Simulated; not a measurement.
# BiSe: energy over volume and cell shape

Method: DFT PBE, scalar-relativistic, plane waves, PAW.

## Step 1: The structure to begin with

It takes space group Fm-3m (No. 225, cubic). The conventional cell has a = 6.160 Å, b = 6.160 Å, c = 6.160 Å, α = 90.00°, β = 90.00°, γ = 90.00°. Bi (site symmetry m-3m) is surrounded by 6 Se at 3.08 Å. Se (site symmetry m-3m) has 6 Bi at 3.08 Å as nearest neighbours.

Structure file:

```
CELL_PARAMETERS angstrom
0.00000 3.08006 3.08006
3.08006 0.00000 3.08006
3.08006 3.08006 0.00000
ATOMIC_POSITIONS crystal
Bi 0.00000 0.00000 0.00000
Se 0.50000 0.50000 0.50000
```

It goes back to a database entry, which need not be the stable form.

It is the result of an earlier relaxation at this level (volume 29.22 Å³/atom; gap on the mesh: none (metal)).

## Step 3: Plan of the scan

The energy is mapped over volume and the cell's shape.

- volume per atom: 5 values from 24.55 to 33.90 Å³
- c/a of the conventional cell: 5 values from 0.834 to 1.200

Nothing else is relaxed (symmetry fixes all fractional coordinates). Energies count from the relaxed crystal. Points are written as (first, second).

(The set-up runs are not shown.)

## Step 4: The run at (24.55 Å³, 1.000)

Contents of input.yaml:

```yaml
crystal:
  lattice:
    - [0.0, 2.9061699789, 2.9061699789]
    - [2.9061699789, 0.0, 2.9061699789]
    - [2.9061699789, 2.9061699789, 0.0]
  atoms:
    - { symbol: Bi, position: [0.0, 0.0, 0.0] }
    - { symbol: Se, position: [0.5, 0.5, 0.5] }
basis:
  ecutwfc: 420
kpoints:
  mp_grid: { grid: [14, 14, 14] }
hamiltonian:
  xc: pbe
scf:
  occupations: { method: gaussian, width: 0.15 }
output:
  forces: true
  stress: true
  eigenvalues: true
```

Command:

```console
dft run input.yaml --threads 1 --pin off --max-ram 2048MiB --backend cpu --events-out ev --progress --plain --runs-dir out
```

What time and memory should one allow on 1 thread of Arm Neoverse N1, shared host?

About 10 s, with a peak of 0.41 GiB.
